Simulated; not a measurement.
# Al2O3: Si on a Al site, part 3 of 3

What does Si on a Al site do to the electrons of Al2O3? The defect is relaxed in a supercell and its densities are compared with the perfect crystal's.

DFT PBE, scalar-relativistic, plane waves, PAW. Earlier steps stand in the parts before.

## 4. The neutral defect

The input, input.yaml:

```yaml
crystal:
  lattice:
    - [-4.7605, -2.748476, 4.331867]
    - [4.7605, -2.748476, 4.331867]
    - [0.0, 5.496952, 4.331867]
  atoms:
    - { symbol: Si, position: [0.3670447872, 0.3669905164, 0.3676721724], spin: 0.19 }
    - { symbol: Al, position: [0.8529305746, 0.8540474568, 0.3529431213] }
    - { symbol: Al, position: [0.8540054496, 0.3523139812, 0.8536239943] }
    - { symbol: Al, position: [0.3522654023, 0.8530070008, 0.8546947776] }
    - { symbol: Al, position: [0.1533696513, 0.1533600134, 0.1540156553] }
    - { symbol: Al, position: [0.6523905957, 0.6504950069, 0.1477826095] }
    - { symbol: Al, position: [0.6504602234, 0.1471011347, 0.6530949077] }
    - { symbol: Al, position: [0.1471026735, 0.6524344877, 0.6511721513] }
    - { symbol: Al, position: [0.6463646483, 0.1464244327, 0.1436562439] }
    - { symbol: Al, position: [0.1430070543, 0.6464710153, 0.1470585488] }
    - { symbol: Al, position: [0.1463703572, 0.1429792597, 0.6471243097] }
    - { symbol: Al, position: [0.6482915602, 0.6483270741, 0.6489654442] }
    - { symbol: Al, position: [0.8518812811, 0.3530782528, 0.3508505054] }
    - { symbol: Al, position: [0.350171036, 0.8519538241, 0.3537458187] }
    - { symbol: Al, position: [0.3530746894, 0.3501764146, 0.8525464083] }
    - { symbol: Al, position: [0.8519817483, 0.8519834158, 0.8526405348] }
    - { symbol: O, position: [0.0809382468, 0.4071683607, 0.2348858897], spin: 0.07 }
    - { symbol: O, position: [0.5953856801, 0.9044638478, 0.252724287] }
    - { symbol: O, position: [0.5976371329, 0.4032614231, 0.7493043484] }
    - { symbol: O, position: [0.09624849, 0.9005725174, 0.7532884121] }
    - { symbol: O, position: [0.2342580216, 0.0810228968, 0.4078293872], spin: 0.07 }
    - { symbol: O, position: [0.7486367775, 0.5976361921, 0.4039181663] }
    - { symbol: O, position: [0.75262059, 0.0962795364, 0.9012042576] }
    - { symbol: O, position: [0.2520634235, 0.5953736191, 0.9051074624] }
    - { symbol: O, position: [0.4071021329, 0.2341870935, 0.0816078248], spin: 0.07 }
    - { symbol: O, position: [0.9005657899, 0.7525977937, 0.0969394374] }
    - { symbol: O, position: [0.9044837904, 0.2520993728, 0.5960314896] }
    - { symbol: O, position: [0.4032600463, 0.7487847487, 0.5983141998] }
    - { symbol: O, position: [0.8987803407, 0.098431156, 0.2490704242] }
    - { symbol: O, position: [0.4081395508, 0.5955818704, 0.2567770963], spin: 0.2 }
    - { symbol: O, position: [0.4032042848, 0.0950120338, 0.7425431388] }
    - { symbol: O, position: [0.9036500899, 0.59686747, 0.7519037113] }
    - { symbol: O, position: [0.7418480163, 0.4032406035, 0.0956368414] }
    - { symbol: O, position: [0.2484061383, 0.8987552831, 0.0991026925] }
    - { symbol: O, position: [0.256114236, 0.4082477055, 0.5961880858], spin: 0.2 }
    - { symbol: O, position: [0.7512467799, 0.903681078, 0.5975160255] }
    - { symbol: O, position: [0.5956435065, 0.2559637328, 0.4088763202], spin: 0.2 }
    - { symbol: O, position: [0.0949170157, 0.7419839954, 0.4039136518] }
    - { symbol: O, position: [0.0984045776, 0.2484365071, 0.8993734568] }
    - { symbol: O, position: [0.5968370071, 0.7512534588, 0.9043351064] }
magnetization:
  spin_polarized: true
basis:
  ecutwfc: 420
  fft_grid_basis: typed
kpoints:
  mp_grid: { grid: [3, 3, 3] }
hamiltonian:
  xc: pbe
  pseudopotentials: { kind: paw }
scf:
  occupations: { method: gaussian, width: 0.05 }
output:
  forces: true
  stress: false
  eigenvalues: true
  bader: true
  write_density: true
  volumetric_format: npy
  populations: true
```

Run with:

```console
dft run input.yaml --threads 4 --pin off --max-ram 10240MiB --backend cpu --events-out ev --progress --plain --runs-dir out
```

The log of the run, shortened:

```text
Warning: RAYON_NUM_THREADS=4 ignored (pool sized by the plan → 4); use --threads N
[...]
Pseudopotentials: kind: paw
Pseudopotential: Si, paw, valence charge 4, recommended cutoff 420 eV (normal), Si.paw
Pseudopotential: Al, paw, valence charge 3, recommended cutoff 420 eV (normal), Al.paw
Pseudopotential: O, paw, valence charge 6, recommended cutoff 420 eV (normal), O.paw
Functional definition: PBE
[...]
Crystal: 40 atoms, lattice volume = 340.072 Å³
[...]
    29      O     -1.7087     0.0037     0.0673
    30      O     -1.6995     0.0012     0.0066
    31      O     -1.7007     0.0013     0.0019
    32      O     -1.6995     0.0012     0.0066
    33      O     -1.6959     0.0012     0.0043
    34      O     -1.7086     0.0037     0.0671
    35      O     -1.7007     0.0013     0.0019
    36      O     -1.7086     0.0037     0.0673
    37      O     -1.6994     0.0012     0.0066
    38      O     -1.6958     0.0012     0.0043
    39      O     -1.7007     0.0013     0.0019
  estimated error of the sums over rays = 5.0e-4 e
```

It took 2.3 min on 4 threads of Intel Xeon Platinum 8488C (Sapphire Rapids), shared host; peak memory 1.8 GiB.

Spin density, up less down.

Spin density, up less down in a lattice plane of the grid's cell (edges 7.00 and 7.00 Å, at 0.350 of the third edge), which holds Si and Al.

Ten even steps from '0' (-2.54 × 10⁻³ e/Å³) to '9' (252.59 × 10⁻³ e/Å³):
```
000000000000000000000000
000000000000000000000000
000000000000000000000000
000000000000000000000000
000000000000000000000000
000000000000000000000000
000000000000000000000000
000000110000000000000000
000000210000000000000000
000000000000000000000000
000001221100000000000000
000002552110000000000000
000003784111000000000000
001101699642000000000000
002400267742000000000000
000100012210000000000000
000000000000000000000000
000000000000000000000000
000000000000000000000000
000000000000000000000000
```
Columns run along the first of these edges and rows up along the second, over one cell in 24 and 20 even steps from the bottom left corner. Atoms in the plane (fractional): Si at (0.37, 0.37), Al at (0.85, 0.85), Al at (0.85, 0.35), Al at (0.35, 0.85).

> How large is the moment, and where does it sit?

The supercell carries 1.0 μB. The unpaired spin is localised: about 95 % lies on the atoms within 3.2 Å of the site, which are 35 % of all atoms; mostly on the Si atom at the site (35 %), three O atoms 2.1 Å from the site (35 % together) and three O atoms 1.8 Å from the site (20 % together).

Density of the defect cell less that of the perfect one in a lattice plane of the grid's cell (edges 7.00 and 7.00 Å, at 0.350 of the third edge), which holds Si and Al.

Values in e/Å³, 12 rows by 12 columns:
```
-0.03 -0.09 -0.02  0.00  0.00  0.01  0.00  0.00  0.00  0.01  0.00 -0.01
 0.00  0.02  0.02  0.00  0.00  0.00 -0.01 -0.03  0.00  0.00  0.00  0.00
 0.00  0.00 -0.01 -0.02  0.00  0.00 -0.02 -0.02  0.05  0.00  0.00  0.00
 0.01 -0.02 -0.16 -0.23  0.04  0.01  0.00  0.02  0.02  0.00  0.01  0.02
 0.02 -0.02 -0.27 -0.44  0.11  0.03  0.01  0.01  0.01  0.00  0.02  0.09
 0.01 -0.01 -0.05 -0.05  0.15  0.10  0.08  0.08  0.03  0.00  0.01  0.02
-0.01 -0.05 -0.02  0.16  0.14  0.13  0.22  0.32  0.09  0.00  0.00  0.00
 0.00 -0.51 -0.35  0.20  0.21  0.14  0.13  0.05  0.01  0.00  0.00  0.01
 0.40 -0.20 -0.90 -0.04  0.21  0.15  0.03  0.00  0.00 -0.01 -0.02  0.05
 0.21  0.54 -0.03 -0.04 -0.18 -0.25 -0.05  0.01  0.12 -0.08 -0.13  0.01
 0.02  0.05  0.02 -0.02 -0.24 -0.46 -0.07  0.02  0.29  0.02 -0.26 -0.02
-0.02 -0.03 -0.01 -0.01 -0.03 -0.03  0.00  0.01  0.05  0.04 -0.04 -0.01
```
Columns run along the first of these edges and rows up along the second, over one cell in 12 and 12 even steps from the bottom left corner. Atoms in the plane (fractional): Si at (0.37, 0.37), Al at (0.85, 0.85), Al at (0.85, 0.35), Al at (0.35, 0.85).

## 5. Energy-resolved densities of the defect cell

Edit input.yaml of step 4 so:

```diff
@@ -35,3 +35,3 @@
     - { symbol: O, position: [0.8987803407, 0.098431156, 0.2490704242] }
-    - { symbol: O, position: [0.4081395508, 0.5955818704, 0.2567770963], spin: 0.2 }
+    - { symbol: O, position: [0.4081395508, 0.5955818704, 0.2567770963], spin: 0.04 }
     - { symbol: O, position: [0.4032042848, 0.0950120338, 0.7425431388] }
@@ -40,5 +40,5 @@
     - { symbol: O, position: [0.2484061383, 0.8987552831, 0.0991026925] }
-    - { symbol: O, position: [0.256114236, 0.4082477055, 0.5961880858], spin: 0.2 }
+    - { symbol: O, position: [0.256114236, 0.4082477055, 0.5961880858], spin: 0.04 }
     - { symbol: O, position: [0.7512467799, 0.903681078, 0.5975160255] }
-    - { symbol: O, position: [0.5956435065, 0.2559637328, 0.4088763202], spin: 0.2 }
+    - { symbol: O, position: [0.5956435065, 0.2559637328, 0.4088763202], spin: 0.04 }
     - { symbol: O, position: [0.0949170157, 0.7419839954, 0.4039136518] }
@@ -58,2 +58,3 @@
   occupations: { method: gaussian, width: 0.05 }
+  n_extra_bands: 15
 output:
@@ -62,5 +63,20 @@
   eigenvalues: true
-  bader: true
-  write_density: true
+  bader: false
+  write_density: false
   volumetric_format: npy
   populations: true
+  band_densities:
+    - { e_range: [-0.78, -0.17] }
+    - { e_range: [0.16, 0.77] }
+    - { e_range: [-0.53, -0.15] }
+  dos:
+    e_range: [-30, 8]
+    de: 0.02
+    method: { smearing: { sigma: 0.03, scheme: gaussian } }
+    projected: { site_lists: { Al: [Al], O: [O], Si: [Si] } }
+checkpoint:
+  read: start.run
+  write: ck
+  compress: false
+  write_wavefunctions: false
+  write_every: 100000
```

Run with:

```console
dft run input.yaml --threads 4 --pin off --max-ram 10240MiB --backend cpu --events-out ev --progress --plain --runs-dir out
```

The log of the run, shortened:

```text
Warning: the band count 112 (scf.n_extra_bands) hosts the net moment |M| = 0.5200 μB (N_el = 193) but caps the reachable moment at 2·n_bands − N_el = 31.0000 μB, below the 137 bands that the automatic rule leaves for it — a moment growing past the seed, or the majority channel's smearing [...]
Warning: checkpoint.read: spin seed differs: saved cb252b4e7957…, current 1d899e305a3a…; the loaded state replaces the seed-built initial guess (but the starting_ns of a DFT+U solve that opens without the state's occupation matrices), so the run may converge into the producing seed's [...]
Warning: RAYON_NUM_THREADS=4 ignored (pool sized by the plan → 4); use --threads N
[...]
    28      O      6.7968     0.0022
    29      O      6.7404     0.0440
    30      O      6.8011     0.0043
    31      O      6.7996     0.0010
    32      O      6.8010     0.0043
    33      O      6.7968     0.0022
    34      O      6.7404     0.0438
    35      O      6.7996     0.0010
    36      O      6.7404     0.0440
    37      O      6.8010     0.0043
    38      O      6.7968     0.0022
    39      O      6.7996     0.0009
  spilling = 0.008110 (of n_electrons = 193.000000)
--- Band densities, each state counted as filled ---
  window                                       electrons  max residual (eV)  cut levels
  e_range: [-0.78, -0.17]            1.000000 + 0.000000             5.6e-7           0
  e_range: [0.16, 0.77]              0.000000 + 0.259259             1.4e-4           0
  e_range: [-0.53, -0.15]            1.000000 + 0.000000             5.6e-7           0
```

It took 28 s on 4 threads of Intel Xeon Platinum 8488C (Sapphire Rapids), shared host; peak memory 1.5 GiB.

A state near the Fermi level.

- The state is localised: about 90 % lies on the atoms within 3.2 Å of the site, which are 35 % of all atoms; mostly on the Si atom at the site (30 %), three O atoms 2.1 Å from the site (35 % together) and three O atoms 1.8 Å from the site (20 % together).
- Its character is Si 3s (35 %), O 2p (35 %) and Si 3p (10 %).
- The window holds 1 spin-orbital, filled, all of one spin.
- The perfect supercell's gap is 6.2 eV at this level.

## 6. Charge state +1 at the neutral geometry

A uniform background compensates the charge; no finite-size correction is applied.

Edit input.yaml of step 5 so:

```diff
@@ -35,3 +35,3 @@
     - { symbol: O, position: [0.8987803407, 0.098431156, 0.2490704242] }
-    - { symbol: O, position: [0.4081395508, 0.5955818704, 0.2567770963], spin: 0.04 }
+    - { symbol: O, position: [0.4081395508, 0.5955818704, 0.2567770963], spin: 0.2 }
     - { symbol: O, position: [0.4032042848, 0.0950120338, 0.7425431388] }
@@ -40,5 +40,5 @@
     - { symbol: O, position: [0.2484061383, 0.8987552831, 0.0991026925] }
-    - { symbol: O, position: [0.256114236, 0.4082477055, 0.5961880858], spin: 0.04 }
+    - { symbol: O, position: [0.256114236, 0.4082477055, 0.5961880858], spin: 0.2 }
     - { symbol: O, position: [0.7512467799, 0.903681078, 0.5975160255] }
-    - { symbol: O, position: [0.5956435065, 0.2559637328, 0.4088763202], spin: 0.04 }
+    - { symbol: O, position: [0.5956435065, 0.2559637328, 0.4088763202], spin: 0.2 }
     - { symbol: O, position: [0.0949170157, 0.7419839954, 0.4039136518] }
@@ -48,2 +48,3 @@
   spin_polarized: true
+total_charge: 1
 basis:
@@ -58,3 +59,2 @@
   occupations: { method: gaussian, width: 0.05 }
-  n_extra_bands: 15
 output:
@@ -63,20 +63,5 @@
   eigenvalues: true
-  bader: false
-  write_density: false
+  bader: true
+  write_density: true
   volumetric_format: npy
   populations: true
-  band_densities:
-    - { e_range: [-0.78, -0.17] }
-    - { e_range: [0.16, 0.77] }
-    - { e_range: [-0.53, -0.15] }
-  dos:
-    e_range: [-30, 8]
-    de: 0.02
-    method: { smearing: { sigma: 0.03, scheme: gaussian } }
-    projected: { site_lists: { Al: [Al], O: [O], Si: [Si] } }
-checkpoint:
-  read: start.run
-  write: ck
-  compress: false
-  write_wavefunctions: false
-  write_every: 100000
```

Run with:

```console
dft run input.yaml --threads 4 --pin off --max-ram 10240MiB --backend cpu --events-out ev --progress --plain --runs-dir out
```

The log of the run, shortened:

```text
Warning: RAYON_NUM_THREADS=4 ignored (pool sized by the plan → 4); use --threads N
[...]
[... 5 set-up lines as earlier in the session ...]
[...]
Crystal: 40 atoms, lattice volume = 340.072 Å³
Basis set: ecut = 420 eV, 6681 PW (Γ), exchange–correlation on 96×96×96 points (8 copies of the dense FFT grid, shifted against one another)
[...]
WARN: the starting moments were not kept: the SCF closed with an absolute magnetisation of 1.2e-5 μB, where they sum to 1 μB in size (7 sites). That is at most 0.1 of that sum. Measured as dr2_m measures the in/out step, that magnetisation stands 1.9e-11 eV from none, at or under the [...]
    26      O     -1.6863     0.0012     0.0000
    27      O     -1.6900     0.0012     0.0000
    28      O     -1.6837     0.0012     0.0000
    29      O     -1.6738     0.0033     0.0000
    30      O     -1.6862     0.0012     0.0000
    31      O     -1.6906     0.0012     0.0000
    32      O     -1.6862     0.0012     0.0000
    33      O     -1.6838     0.0012     0.0000
    34      O     -1.6738     0.0033     0.0000
    35      O     -1.6906     0.0012     0.0000
    36      O     -1.6738     0.0033     0.0000
    37      O     -1.6861     0.0012     0.0000
    38      O     -1.6838     0.0012     0.0000
    39      O     -1.6906     0.0012     0.0000
  estimated error of the sums over rays = 4.5e-4 e
```

Run time: 2.5 min. Hardware: 4 threads of Intel Xeon Platinum 8488C (Sapphire Rapids), shared host; peak memory 1.8 GiB.

Change of density from the neutral defect, for each electron.

Change of density from the neutral defect, for each electron in a lattice plane of the grid's cell (edges 7.00 and 7.00 Å, at 0.350 of the third edge), which holds Si and Al.

Ten even steps from ' ' (-164.77 × 10⁻³ e/Å³) to '@' (33.07 × 10⁻³ e/Å³):
```
%%%%%%%%%%%%%%%%%%######%%%%%%%%%%%%%%%%%%%%%%%%
%%%%%%%%%%%%%%%%%%%%%%%%%%%%%%%%%%%%%%%%%%%%%%%%
%%%%%%%%%%%%%%%%%%%%%%%%%%%%%%%%%%%%%%%%%%%%%%%%
%%%%%%%%%%%%%%%%%%%%%%%%%%%%%%%%%%%%%%%%%%%%%%%%
%%%%%%%%%%########%%%%%%%%%%##%%%%%%%%%%%%%%%%%%
%%%%%%%%############%%%%%%%%%%%%%%%%%%%%%%%%%%%%
%%%%%%%%##%%%%%%%%%%%%%%%%%%%%%%%%%%%%%%%%%%%%%%
%%%%%%%%%%%%%%%%%%%%%%%%%%%%%%%%%%%%%%%%%%%%%%%%
%%%%%%%%%%%%****%%%%%%%%%%%%%%%%%%%%%%%%%%%%%%%%
%%%%%%%%%%%%@@@@@@%%%%%%%%%%%%%%####%%%%%%%%%%%%
%%%%%%%%%%%%####%%%%%%%%%%%%%%%%######%%%%%%%%%%
%%%%%%%%%%**====**##%%%%@@%%%%%%######%%%%%%%%%%
####%%%%%%**::  ==**##%%@@%%%%%%######%%%%%%%%##
##%%####@@%%--    --++**%%%%%%%%%%%%%%%%%%%%####
##@@%%==%%@@##--::--==**##%%%%%%%%%%%%%%%%%%####
##%%@@##%%%%%%########%%%%%%%%%%%%%%%%%%%%%%####
####%%%%%%%%%%%%%%%%%%%%%%%%%%%%%%%%%%%%%%%%%%##
######%%%%%%%%%%%%%%%%%%%%%%%%%%%%%%%%##%%%%%%%%
%%%%%%%%%%%%%%%%%%######%%%%%%%%%%%%%%%%%%%%%%%%
%%%%%%%%%%%%%%%%##########%%%%%%%%%%%%%%%%%%%%%%
```
Columns run along the first of these edges and rows up along the second, over one cell in 24 and 20 even steps from the bottom left corner. Atoms in the plane (fractional): Si at (0.37, 0.37), Al at (0.85, 0.85), Al at (0.85, 0.35), Al at (0.35, 0.85).

> Where does the charge come from or go?

The hole is localised: about 65 % lies on the atoms within 3.2 Å of the site, which are 35 % of all atoms; mostly on the Si atom at the site (15 %), three O atoms 2.1 Å from the site (25 % together) and three O atoms 1.8 Å from the site (15 % together).
The moment goes from 1.0 to 0.0 μB.

## 7. Outcome

This closing draws on all 3 parts.

```
                                quantity                                    value
gap of the perfect supercell on its mesh                                  6.22 eV
                          neutral defect  moment 1.00 μB, largest force 0.03 eV/Å
                               charge +1  moment 0.00 μB, largest force 3.00 eV/Å
```

In words: The supercell carries 1.0 μB. The unpaired spin is localised: about 95 % lies on the atoms within 3.2 Å of the site, which are 35 % of all atoms; mostly on the Si atom at the site (35 %), three O atoms 2.1 Å from the site (35 % together) and three O atoms 1.8 Å from the site (20 % together). The state is localised: about 90 % lies on the atoms within 3.2 Å of the site, which are 35 % of all atoms; mostly on the Si atom at the site (30 %), three O atoms 2.1 Å from the site (35 % together) and three O atoms 1.8 Å from the site (20 % together). Its character is Si 3s (35 %), O 2p (35 %) and Si 3p (10 %). The hole is localised: about 65 % lies on the atoms within 3.2 Å of the site, which are 35 % of all atoms; mostly on the Si atom at the site (15 %), three O atoms 2.1 Å from the site (25 % together) and three O atoms 1.8 Å from the site (15 % together). The moment goes from 1.0 to 0.0 μB. In a cell this small the defect feels its images, so levels broaden into bands. A semilocal functional narrows the host's gap and tends to spread defect states.
